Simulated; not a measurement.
**EuInSe3: a trial structure relaxed**

The task: take a trial cell of EuInSe3 to zero force and stress.

Computed with an electronic-structure code (DFT PBE, scalar-relativistic, plane waves, PAW, unless a step's input says otherwise).

1 further run of the same task is left out (set aside as unsound or not needed).

### Step 1. The starting structure

The structure is cubic, space group Pm-3m (No. 221). Conventional cell: a = 4.849 Å, b = 4.849 Å, c = 4.849 Å, α = 90.00°, β = 90.00°, γ = 90.00°. Eu (site symmetry m-3m) has 12 Se at 3.43 Å as nearest neighbours. In (site symmetry m-3m) has 6 Se at 2.42 Å as nearest neighbours. Se (site symmetry 4/mmm) is surrounded by 2 In at 2.42 Å and 4 Eu at 3.43 Å.

As a file:

```
Eu In Se
1.0
     4.84859    0.00000    0.00000
     0.00000    4.84859    0.00000
     0.00000    0.00000    4.84859
Eu In Se
1 1 3
Direct
  0.50000 0.50000 0.50000
  0.00000 0.00000 0.00000
  0.50000 0.00000 0.00000
  0.00000 0.50000 0.00000
  0.00000 0.00000 0.50000
```

Recipe of the guess: species swapped into a database cell of CaNiH3 (Pm-3m, No. 221), with Eu on the Ca sites, In on the Ni sites and Se on the H sites. Lengths come from tabulated atomic sizes and are only a guess.

### Step 2. The guess as it stands, on a coarse mesh

input.yaml reads:

```yaml
crystal:
  lattice:
    - [4.84859055, 0.0, 0.0]
    - [0.0, 4.84859055, 0.0]
    - [0.0, 0.0, 4.84859055]
  atoms:
    - { symbol: Eu, position: [0.5, 0.5, 0.5], spin: 7.0 }
    - { symbol: In, position: [0.0, 0.0, 0.0] }
    - { symbol: Se, position: [0.5, 0.0, 0.0] }
    - { symbol: Se, position: [0.0, 0.5, 0.0] }
    - { symbol: Se, position: [0.0, 0.0, 0.5] }
basis:
  ecutwfc: 420
kpoints:
  mp_grid: { grid: [4, 4, 4] }
hamiltonian:
  xc: pbe
scf:
  occupations: { method: gaussian, width: 0.1 }
  lower_state_search: "off"
output:
  forces: true
  stress: true
  eigenvalues: true
  populations: true
magnetization:
  spin_polarized: true
```

Started as:

```sh
$ dft run input.yaml --threads 1 --pin off --max-ram 2048MiB --backend cpu --events-out ev --progress --plain --runs-dir out
```

The log of the run (excerpt; [...] marks lines left out):

```text
[...]
SCF converged after 17 iterations
Magnetization: 6.6805 μB (42.3402 up, 35.6598 down)
Absolute magnetization: 6.9868 μB (∫|ρ↑−ρ↓|, with the PAW one-centre terms)
Spin contamination: 0.0951 ħ² per cell (⟨S²⟩ above its minimum at these occupations)
Per-site moments (μB) at R_I (Å): [(6.7538909434932695, 1.41424439355458), (0.00016463113265539333, 1.0000218009375001), (-0.03332964425024574, 1.0000218009375001), (-0.033329644250246496, 1.0000218009375001), (-0.03332964425024565, 1.0000218009375001)]
Free energy (F): -30773.039445 eV
[...]
E sigma→0 (E₀):  -30773.032401 eV
Entropy (-TS):   -0.014089 eV (-2.818 meV/atom)
Fermi energy:    11.584141 eV
[...]
  atom   2  In    -0.00000000    -0.00000000     0.00000000
  atom   3  Se    -0.00000000     0.00000000     0.00000000
  atom   4  Se    -0.00000000     0.00000000     0.00000000
  atom   5  Se    -0.00000000    -0.00000000    -0.00000000
[...]
--- Stress (GPa, compression-positive) ---
       20.565180       0.000000       0.000000
        0.000000      20.565180       0.000000
        0.000000       0.000000      20.565180
  P = ⅓ Tr σ = 20.5652 GPa (205.652 kbar)
--- Band table (eV; the first three rows and the last of 20) ---
[...]
--- Löwdin populations: 5 sites ---
  site symbol       q [e]    m [muB]
     0     Eu     16.4230     6.8446
     1     In     12.6211     0.0036
     2     Se     16.2489    -0.0587
     3     Se     16.2489    -0.0587
     4     Se     16.2489    -0.0587
  spilling = 0.002681 (of n_electrons = 78.000000)
```

Wall time 7.3 s (1 thread of Intel Xeon 6975P-C (Granite Rapids), shared host); peak memory 0.53 GiB.

By site:

```csv
atom,moment in the atom's sphere (μB),Löwdin electrons
Eu1,6.75,16.42
In2,0.00,12.62
Se3,-0.03,16.25
Se4,-0.03,16.25
Se5,-0.03,16.25
```

The Löwdin counts miss 0.21 of the 78 electrons, which the atomic orbitals do not span, so they are no charges.

The probe gives pressure 20.6 GPa, largest force 0.00 eV/Å, gap on this mesh none (metal). A cheap, loose relaxation comes first.

### Step 3. Rough relaxation on the coarse mesh

input.yaml: that of step 2 with these lines changed.

```diff
@@ -27 +27,6 @@
   spin_polarized: true
+relax:
+  adjacent_minimum: "off"
+  f_tol: 0.04
+  max_steps: 70
+  cell: { stress_tol: 0.4 }
```

Started as:

```sh
$ dft run input.yaml --threads 1 --pin off --max-ram 2048MiB --backend cpu --events-out ev --progress --plain --runs-dir out
```

The log of the run:

```text
Warning: RAYON_NUM_THREADS=1 ignored (pool sized by the plan → 1); use --threads N
Eu: projections on atomic orbitals take those of the free atom [Kr 4d10] 4f7 5s2 5p6 5d0 6s2, of charge +0.00 (hamiltonian.pseudopotentials.projection_atoms); the dataset's partial waves leave at most 1.0e-3 of an orbital's norm unspanned inside its sphere
Engine: dft, x86_64-unknown-linux-gnu
Pseudopotentials: kind: paw
Pseudopotential: Eu, paw, valence charge 17, recommended cutoff 420 eV (normal), Eu.paw
Pseudopotential: In, paw, valence charge 13, recommended cutoff 420 eV (normal), In.paw
Pseudopotential: Se, paw, valence charge 16, recommended cutoff 420 eV (normal), Se.paw
Functional definition: PBE
  parameter kappa = 0.804
  parameter beta = 0.06672455060314922
  exchange = pbe_x(kappa = kappa, mu = beta*pi^2/3)
  correlation = pbe_c(beta = beta)
Crystal: 5 atoms, lattice volume = 113.985 Å³
Basis set: ecut = 420 eV, 2205 PW (Γ), exchange–correlation on 72×72×72 points (8 copies of the dense FFT grid, shifted against one another)
Bands: 51, of which v1, the nominal top of the filled ones, is band 39 counted from 1 (38 counted from 0)
Symmetry: 48 space group operations
Space group: Pm-3m (ITA 221), of the structure as read, at distance tolerance 4.8e-5 Å
Magnetic group: BNS 221.92 (UNI 1594), of the structure as read, at distance tolerance 4.8e-5 Å
k-points: 10 of 64
Non-local potential: Eu, projectors of the file, l = 0: 3, l = 1: 2, l = 2: 2, l = 3: 3
Non-local potential: In, projectors of the file, l = 0: 2, l = 1: 2, l = 2: 2, l = 3: 2
Non-local potential: Se, projectors of the file, l = 0: 2, l = 1: 2, l = 2: 3, l = 3: 1
PAW form: soft (Blöchl's): semilocal exchange-correlation on the pseudo side does not see the compensation charge
PAW one-centre angular grid: Eu, 590 points (default); XC on 64 Gauss nodes
PAW one-centre angular grid: In, 590 points (default); XC on 64 Gauss nodes
PAW one-centre angular grid: Se, 590 points (default); XC on 64 Gauss nodes
Initial density: superposition of atomic densities (chi_scale 0.1, normalization cell, long waves kept (reshape's long-wave potential 0.01 eV rms))
Starting moments: Σ|m| = 7 μB on 1 of 5 sites
Initial wavefunctions: pseudopotential atomic-orbital guess
Functional: x = pbe(κ = 0.804, μ = 0.2195149727645171), c = pbe(β = 0.06672455060314922)
iter 1 solved again at ethr=2.07e-3 eV; its pass at ethr=3.10e-3 eV (dr2=1.61e0 eV) is discarded
SCF iter   1: F=—  HF=-30770.769050 eV  |F-HF|=—  |Δ(HF+E_count)|=         —  Δρ=1.59e-1 (↑1.59e-1 ↓1.47e-1)  dr2=1.62e0  dr2_m=2.42e1  M=6.550 μB ∫|m|=6.995 μB  β_m=1.00  ethr=2.07e-3  ⟨swp⟩=1.0  Hψ=5121  notcnv=0
preconditioner: auto → Kerker (q_TF=auto, 2.561 Å⁻¹)  [metal: Δε(μ)=0.017 eV  Ē_g=12.611 eV  σ=0.100 eV  W_gap=0.10  n_scr=26 (ndim 8)  ℏωp=23.6 eV  f_vac=0.000  D(μ)=6.55/eV (n_scr^D=80)]
spin=Collinear: Kerker preconditioning applied to the charge; magnetization (m = ρ↑ − ρ↓) channel mixes plain (no charge-response kernel on spin).
SCF iter   2: F=—  HF=-30764.326977 eV  |F-HF|=—  |Δ(HF+E_count)|=    6.44e0  Δρ=3.12e-2 (↑3.12e-2 ↓1.85e-2)  dr2=8.14e-1  dr2_m=4.66e-1  M=6.608 μB ∫|m|=7.074 μB  β_m=1.00  ethr=2.07e-3  ⟨swp⟩=3.1  Hψ=2136  notcnv=0
SCF iter   3: F=—  HF=-30767.992504 eV  |F-HF|=—  |Δ(HF+E_count)|=    3.67e0  Δρ=8.23e-2 (↑8.23e-2 ↓8.72e-3)  dr2=1.04e1  dr2_m=1.80e0  M=5.783 μB ∫|m|=6.111 μB  β_m=0.30  ethr=1.04e-3  ⟨swp⟩=3.8  Hψ=2018  notcnv=0  defer=23
SCF iter   4: F=—  HF=-30769.534264 eV  |F-HF|=—  |Δ(HF+E_count)|=    1.54e0  Δρ=2.80e-2 (↑2.80e-2 ↓9.75e-3)  dr2=2.36e0  dr2_m=1.03e-1  M=6.253 μB ∫|m|=6.551 μB  β_m=0.30  ethr=1.04e-3  ⟨swp⟩=2.6  Hψ=1653  notcnv=0  defer=37
SCF iter   5: F=—  HF=-30771.512497 eV  |F-HF|=—  |Δ(HF+E_count)|=    1.98e0  Δρ=1.63e-2 (↑1.63e-2 ↓9.96e-3)  dr2=9.74e-2  dr2_m=1.58e-1  M=6.682 μB ∫|m|=7.019 μB  β_m=1.00  ethr=1.04e-3  ⟨swp⟩=2.5  Hψ=1419  notcnv=0  defer=43
SCF iter   6: F=—  HF=-30771.988034 eV  |F-HF|=—  |Δ(HF+E_count)|=   4.76e-1  Δρ=1.01e-2 (↑1.01e-2 ↓2.23e-3)  dr2=1.39e-1  dr2_m=2.03e-2  M=6.687 μB ∫|m|=7.096 μB  β_m=1.00  ethr=1.25e-4  ⟨swp⟩=2.1  Hψ=1753  notcnv=0  defer=56
SCF iter   7: F=—  HF=-30772.521372 eV  |F-HF|=—  |Δ(HF+E_count)|=   5.33e-1  Δρ=4.68e-3 (↑4.68e-3 ↓1.43e-3)  dr2=1.75e-2  dr2_m=7.80e-3  M=6.653 μB ∫|m|=6.974 μB  β_m=0.30  ethr=1.25e-4  ⟨swp⟩=2.5  Hψ=1658  notcnv=0  defer=56
Mixer restart at iter 7: flushing history
spin-set hold released at iteration 7 (site moments contracting): the magnetisation degrees of freedom join the quasi-Newton model from the next iteration; the mixer history was flushed
SCF iter   8: F=—  HF=-30772.788654 eV  |F-HF|=—  |Δ(HF+E_count)|=   2.67e-1  Δρ=1.37e-3 (↑1.37e-3 ↓1.37e-3)  dr2=6.90e-3  dr2_m=5.38e-4  M=6.684 μB ∫|m|=7.024 μB  β_m=0.65  ethr=2.24e-5  ⟨swp⟩=2.0  Hψ=1676  notcnv=0  defer=57
SCF iter   9: F=—  HF=-30773.349275 eV  |F-HF|=—  |Δ(HF+E_count)|=   5.61e-1  Δρ=7.82e-2 (↑7.82e-2 ↓6.33e-3)  dr2=8.06e0  dr2_m=1.62e0  M=5.900 μB ∫|m|=6.252 μB  β_m=0.38  ethr=8.85e-6  ⟨swp⟩=3.7  Hψ=2431  notcnv=0  defer=69  recentre
SCF iter  10: F=—  HF=-30773.041327 eV  |F-HF|=—  |Δ(HF+E_count)|=   3.08e-1  Δρ=3.15e-3 (↑3.15e-3 ↓9.11e-4)  dr2=1.78e-2  dr2_m=1.76e-3  M=6.687 μB ∫|m|=7.039 μB  β_m=0.48  ethr=8.85e-6  ⟨swp⟩=4.0  Hψ=2653  notcnv=0  defer=58
SCF iter  11: F=—  HF=-30773.039435 eV  |F-HF|=—  |Δ(HF+E_count)|=   1.89e-3  Δρ=7.98e-4 (↑7.98e-4 ↓4.36e-4)  dr2=1.53e-3  dr2_m=1.25e-4  M=6.683 μB ∫|m|=7.006 μB  β_m=0.74  ethr=8.85e-6  ⟨swp⟩=2.0  Hψ=1346  notcnv=0  defer=61
SCF iter  12: F=—  HF=-30773.039492 eV  |F-HF|=—  |Δ(HF+E_count)|=   5.64e-5  Δρ=4.63e-4 (↑4.63e-4 ↓1.54e-4)  dr2=4.91e-4  dr2_m=3.53e-5  M=6.682 μB ∫|m|=7.001 μB  β_m=0.78  ethr=1.96e-6  ⟨swp⟩=1.0  Hψ=958  notcnv=0  defer=61
SCF iter  13: F=—  HF=-30773.039471 eV  |F-HF|=—  |Δ(HF+E_count)|=   2.09e-5  Δρ=6.51e-5 (↑6.51e-5 ↓3.67e-5)  dr2=1.41e-5  dr2_m=1.07e-6  M=6.681 μB ∫|m|=6.995 μB  β_m=0.89  ethr=6.29e-7  ⟨swp⟩=1.6  Hψ=1009  notcnv=0  defer=61
SCF iter  14: F=—  HF=-30773.039448 eV  |F-HF|=—  |Δ(HF+E_count)|=   2.27e-5  Δρ=1.32e-4 (↑1.32e-4 ↓1.79e-5)  dr2=2.66e-5  dr2_m=4.02e-6  M=6.680 μB ∫|m|=6.992 μB  β_m=0.89  ethr=1.81e-8  ⟨swp⟩=2.0  Hψ=1483  notcnv=0  defer=61
SCF iter  15: F=—  HF=-30773.039447 eV  |F-HF|=—  |Δ(HF+E_count)|=   9.25e-7  Δρ=1.01e-4 (↑1.01e-4 ↓1.36e-5)  dr2=1.69e-5  dr2_m=2.59e-6  M=6.680 μB ∫|m|=6.992 μB  β_m=0.69  ethr=1.81e-8  ⟨swp⟩=1.9  Hψ=1532  notcnv=0  defer=61
SCF iter  16: F=—  HF=-30773.039446 eV  |F-HF|=—  |Δ(HF+E_count)|=   1.04e-6  Δρ=6.14e-5 (↑6.14e-5 ↓8.62e-6)  dr2=6.35e-6  dr2_m=9.82e-7  M=6.680 μB ∫|m|=6.992 μB  β_m=0.53  ethr=1.81e-8  ⟨swp⟩=1.0  Hψ=958  notcnv=0  defer=61
SCF iter  17: F=-30773.039445 eV  HF=-30773.039445 eV  |F-HF|=6.01e-8  |Δ(HF+E_count)|=   5.85e-7  Δρ=4.25e-6 (↑4.25e-6 ↓2.47e-6)  dr2=8.13e-8  dr2_m=6.23e-9  M=6.680 μB ∫|m|=6.993 μB  ethr=1.28e-10  ⟨swp⟩=9.4  Hψ=4456  notcnv=0
SCF 1 converged in 17 iterations: F = -30773.039445 eV  dr2 = 8.13e-8
relax step   1: F+E_penalty+E_count = -30773.03944530 eV  Δ(F+E_penalty+E_count) = +0.000e0 eV  max|allowed force component| = 8.349e-30 eV/Å  Δτ_max = 0.0000 Å  P = +20.565 GPa  Ω = 113.985 Å³  (17 SCF iters, dr2 threshold 1.00e-7 eV, accepted)
[... 20 lines left out ...]
relax step   2: F+E_penalty+E_count = -30774.41488083 eV  Δ(F+E_penalty+E_count) = -1.375e0 eV  max|allowed force component| = 6.039e-30 eV/Å  Δτ_max = 0.0000 Å  P = +6.420 GPa  Ω = 131.481 Å³  energy of the carried Pulay correction = -6.046e-3 eV  (11 SCF iters, dr2 threshold 5.00e-7 eV, accepted)
[... 15 lines left out ...]
relax step   3: F+E_penalty+E_count = -30774.65805278 eV  Δ(F+E_penalty+E_count) = -2.432e-1 eV  max|allowed force component| = 4.280e-30 eV/Å  Δτ_max = 0.0000 Å  P = +1.890 GPa  Ω = 141.302 Å³  energy of the carried Pulay correction = -8.885e-3 eV  (9 SCF iters, dr2 threshold 5.00e-7 eV, accepted)
[... 21 lines left out ...]
relax step   4: F+E_penalty+E_count = -30774.68522476 eV  Δ(F+E_penalty+E_count) = -2.717e-2 eV  max|allowed force component| = 4.952e-30 eV/Å  Δτ_max = 0.0000 Å  P = -0.458 GPa  Ω = 148.240 Å³  energy of the carried Pulay correction = -1.070e-2 eV  (13 SCF iters, dr2 threshold 5.00e-7 eV, accepted)
[... 16 lines left out ...]
relax step   5: F+E_penalty+E_count = -30774.68774296 eV  Δ(F+E_penalty+E_count) = -2.518e-3 eV  max|allowed force component| = 8.523e-30 eV/Å  Δτ_max = 0.0000 Å  P = -0.000 GPa  Ω = 146.753 Å³  energy of the carried Pulay correction = -1.032e-2 eV  (9 SCF iters, dr2 threshold 5.00e-7 eV, accepted)
[... 21 lines left out ...]
relax step   6: F+E_penalty+E_count = -30774.69633631 eV  Δ(F+E_penalty+E_count) = -8.593e-3 eV  max|allowed force component| = 1.830e-29 eV/Å  Δτ_max = 0.0000 Å  P = +0.034 GPa  Ω = 146.753 Å³  stress off target by 3.42e-2 GPa  SCF on the basis re-selected at this cell (its energy is not comparable with the rows above)  (16 SCF iters)
basis re-selected at this cell: Δ(F+E_penalty+E_count) = -8.593e-3 eV, ΔP = +0.034 GPa vs the last step (what re-selecting the basis moved, of the pressure what is left beyond the Pulay correction that the steps carried, after the strain that the cell walked since its last selection, with what the two solves' SCF thresholds leave and, on support functions, any second-order correction that the steps lacked; it is no measure of the basis error at this ecutwfc). This SCF's stress stands 3.42e-2 GPa from its target on what of the cell is left free (relax.cell.stress_tol is 4.00e-1 GPa) and its largest allowed force component is 1.83e-29 eV/Å (relax.f_tol is 4.00e-2 eV/Å): within both
SCF converged after 16 iterations
Magnetization: 6.4041 μB (42.2021 up, 35.7979 down)
Absolute magnetization: 7.3886 μB (∫|ρ↑−ρ↓|, with the PAW one-centre terms)
Spin contamination: 0.4240 ħ² per cell (⟨S²⟩ above its minimum at these occupations)
Per-site moments (μB) at R_I (Å): [(6.8393791395955, 1.5385239281388263), (-0.00197041077001677, 1.0879007026047287), (-0.11276620986918505, 1.0879007026047287), (-0.11276620986918472, 1.0879007026047287), (-0.11276620986918562, 1.0879007026047287)]
Free energy (F): -30774.696336 eV
Harris-Foulkes:  -30774.696336 eV  (|F-HF|=3.11e-9)
Internal energy: -30774.669539 eV  (E = F + TS)
E sigma→0 (E₀):  -30774.682938 eV
Entropy (-TS):   -0.026798 eV (-5.360 meV/atom)
Fermi energy:    7.702445 eV
--- Per-component energies (eV) ---
  E_band       = -1244.025185
  E_kinetic    = 945.604885
  E_local      = -10980.719065  (includes V_loc(G=0)·N_el)
  E_nonlocal   = -942.214795
  E_hartree    = 5100.007497
  E_xc         = -703.196282
  E_vxc        = -594.181134  (∫ρ·V_xc dr)
  E_paw        = -16279.808926  (= ΣΔE_a)
  E_vpaw       = 127.472841  (= ΣTr[D̂ρ^β])
  E_aug_tail   = -0.001781  (compensation charges beyond the density's cutoff)
  E_ewald      = -7914.341073
  E_smearing   = -0.026798  (= −TS)
  E_closure    = 0.000000  (closes the sum)
  Σ components = -30774.696336   (vs F -30774.696336, Δ=0.00e0)
--- Forces (eV/Å), atoms counted from 1 ---
  atom   1  Eu     0.00000000     0.00000000     0.00000000
  atom   2  In     0.00000000     0.00000000     0.00000000
  atom   3  Se     0.00000000    -0.00000000     0.00000000
  atom   4  Se    -0.00000000    -0.00000000     0.00000000
  atom   5  Se     0.00000000    -0.00000000    -0.00000000
  max |Σ_I F_I| component: 1.53e-29 eV/Å
--- Stress (GPa, compression-positive) ---
        0.034203       0.000000      -0.000000
        0.000000       0.034203      -0.000000
       -0.000000      -0.000000       0.034203
  P = ⅓ Tr σ = 0.0342 GPa (0.342 kbar)
--- Band table (eV; the first three rows and the last of 20) ---
  k-point 0 ↑: bands = ["-38.9435", "-38.9429", "-38.9429", "-38.9083", "-38.9083", "-38.9083", "-38.9071", "-38.9071", "-38.9071", "-38.8265", "-38.8265", "-38.8265", "-38.8256", "-38.8256", "-38.8250", "-33.8558", "-12.5267", "-12.5267", "-12.5267", "-6.9437", "-6.9437", "-6.4949", "-6.4949", "-6.4949", "-5.2686", "-3.0688", "-3.0688", "3.6633", "3.6633", "3.6633", "6.1695", "6.8774", "6.8774", "6.8774", "7.2924", "7.2924", "7.2924", "7.3727", "7.4910", "7.4910", "7.4910", "7.6264", "7.6264", "7.6264", "9.4235", "9.9351", "9.9351", "10.4693", "10.4693", "10.4693", "15.1281"]
[... 3 lines left out ...]
--- Relaxed structure (5 steps of the walk, 5 accepted, 1 SCFs on fresh bases) ---
  F+E_penalty+E_count = -30774.69633631 eV   max|allowed force component| = 1.830e-29 eV/Å   (the final SCF, on the basis selected at the relaxed cell)
  cell:  # Å, volume = 146.7526 Å³
    - [5.274670073235048, 6.19507465444561e-33, -5.7777898331617076e-34]
    - [7.222237291452134e-33, 5.274670073235048, 2.5679065925163143e-34]
    - [-1.6049416203226963e-33, 2.5679065925163143e-34, 5.274670073235048]
  atoms:
    - { symbol: Eu, position: [0.5, 0.5, 0.5] }
    - { symbol: In, position: [-1.7998777109576405e-36, 6.620239856392156e-37, 3.31011992819883e-37] }
    - { symbol: Se, position: [0.5, 9.72347728907725e-37, 6.41335736088346e-37] }
    - { symbol: Se, position: [-3.092893307909482e-36, 0.5, 2.2757074506332574e-37] }
    - { symbol: Se, position: [6.309916113124985e-37, -1.9240072082649872e-36, 0.5] }
--- Löwdin populations: 5 sites ---
  site symbol       q [e]    m [muB]
     0     Eu     16.1809     6.9124
     1     In     12.6606     0.0126
     2     Se     16.3294    -0.1770
     3     Se     16.3294    -0.1770
     4     Se     16.3294    -0.1770
  spilling = 0.002182 (of n_electrons = 78.000000)
```

It took 44 s on 1 thread of Intel Xeon 6975P-C (Granite Rapids), shared host; peak memory 0.59 GiB.

Step by step:

```
step  energy from step 1 (eV/cell)  largest force component (eV/Å)  pressure (GPa)  volume (Å³)
   1                        0.0000                          0.0000           20.57       113.98
   2                       -1.3754                          0.0000            6.42       131.48
   3                       -1.6186                          0.0000            1.89       141.30
   4                       -1.6458                          0.0000           -0.46       148.24
   5                       -1.6483                          0.0000            0.00       146.75
   6                       -1.6569                          0.0000            0.03       146.75
```

Step 1 is the start. Step 6 repeats the geometry before it on a plane-wave basis chosen anew for that cell, so its energy need not be comparable with the rows above.

|  | before | after | change |
| --- | --- | --- | --- |
| a (Å) | 4.849 | 5.275 | +8.8 % |
| b (Å) | 4.849 | 5.275 | +8.8 % |
| c (Å) | 4.849 | 5.275 | +8.8 % |
| volume (Å³/atom) | 22.80 | 29.35 | +28.7 % |
| shortest distance (Å) | 2.424 | 2.637 | +8.8 % |
| space group (0.01 Å) | Pm-3m | Pm-3m | same |

Forces and stress were held to the start's 48 operations: a distortion of lower symmetry was not tested.

By site:

| atom | moment in the atom's sphere (μB) | Löwdin electrons |
| --- | --- | --- |
| Eu1 | 6.84 | 16.18 |
| In2 | 0.00 | 12.66 |
| Se3 | -0.11 | 16.33 |
| Se4 | -0.11 | 16.33 |
| Se5 | -0.11 | 16.33 |

The Löwdin counts miss 0.17 of the 78 electrons, which the atomic orbitals do not span, so they are no charges.

(Continued in part 2 of 3.)
